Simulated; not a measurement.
# CsH (Fm-3m): Delta-SCF excitation

The task is a Delta-SCF excitation, for CsH (Fm-3m).

Program: an electronic-structure code through its Python package. Level of theory: DFT PBEsol, plane waves, PAW. These are calculated values, not measurements.

## 1. The system

It takes space group Fm-3m (No. 225, cubic). Conventional cell: a = 6.376 Å, b = 6.376 Å, c = 6.376 Å, α = 90.00°, β = 90.00°, γ = 90.00°. Around Cs (site symmetry m-3m) lie 6 H at 3.19 Å. H (site symmetry m-3m) has 6 Cs at 3.19 Å as nearest neighbours.

The script holds or builds the structure itself.

## 2. The script

The input, dscf_csh.py:

```python
"""Promote one electron across the gap of CsH."""

import warnings

import dft as az

warnings.simplefilter("ignore", az.DeckWarning)

lattice = az.Lattice.of(
    [0.0, 3.188, 3.188],
    [3.188, 0.0, 3.188],
    [3.188, 3.188, 0.0],
)
sites = [
    ("Cs", [0.0, 0.0, 0.0]),
    ("H", [0.5, 0.5, 0.5]),
]
xtal = az.Crystal(lattice=lattice)
for symbol, position in sites:
    xtal = xtal.atom(symbol, position)

ground = (
    xtal.calculation()
    .functional(az.Functional.PBESOL)
    .basis(630)
    .accuracy("low")
    .kpoints(1, 1, 1)
    .occupations("fermi_dirac", width=0.01)
    .scf(extra_bands=4)
    .band_table()  # levels at the mesh points
)
excited = ground.excitation(hole_k=0, hole_band="v1", hole_track="overlap", particle_k=0, particle_band="c1", particle_track="overlap")
low, high = ground.run().report, excited.run().report
share = low["kweights"][0]
top = round(low["n_electrons"] / 2)
print("Kohn-Sham gap at the first k-point:", round(low["eigenvalues_ev"][0][top] - low["eigenvalues_ev"][0][top - 1], 3), "eV")
print("energy difference per cell:", round(high["lagrangian_ev"] - low["lagrangian_ev"], 4), "eV; weight of the point", round(share, 4))
print("per electron moved:", round((high["lagrangian_ev"] - low["lagrangian_ev"]) / share, 3), "eV")
```

## 3. Running it

Run with:

```sh
$ python dscf_csh.py
```

The program printed:

```text
Kohn-Sham gap at the first k-point: 7.608 eV
energy difference per cell: 7.5186 eV; weight of the point 1.0
per electron moved: 7.519 eV
```

Wall time 1.7 s (1 thread of Arm Neoverse V1, shared host); peak memory 0.35 GiB.

Lines on the test bed's own set-up are left out of the output.

## 4. Run by run

The 2 runs, in the order started:

| run | energy from run 1 (meV/atom) | SCF cycles | CPU time (s) |
| --- | --- | --- | --- |
| 1 | 0.00 | 6 | 0.37 |
| 2 | 3759.32 | 8 | 0.64 |

## 5. What came out

| quantity | value |
| --- | --- |
| runs compared | 2 |
| Kohn-Sham gap at the first k-point (as printed) | 7.608 eV |
| energy difference per cell (as printed) | 7.5186 eV; weight of the point 1.0 |
| per electron moved (as printed) | 7.519 eV |

Both runs converged, in 6 to 8 cycles. The computed bands are complete only to about 4.0 eV above the Fermi level. The k-point mesh is coarse, and energy and stress weren't tested for convergence. Gaps and levels are Kohn-Sham values on a finite set of k-points, without spin-orbit coupling. One k-point of a small cell stands for a dense array of excitations, so this isn't the optical gap of the solid.
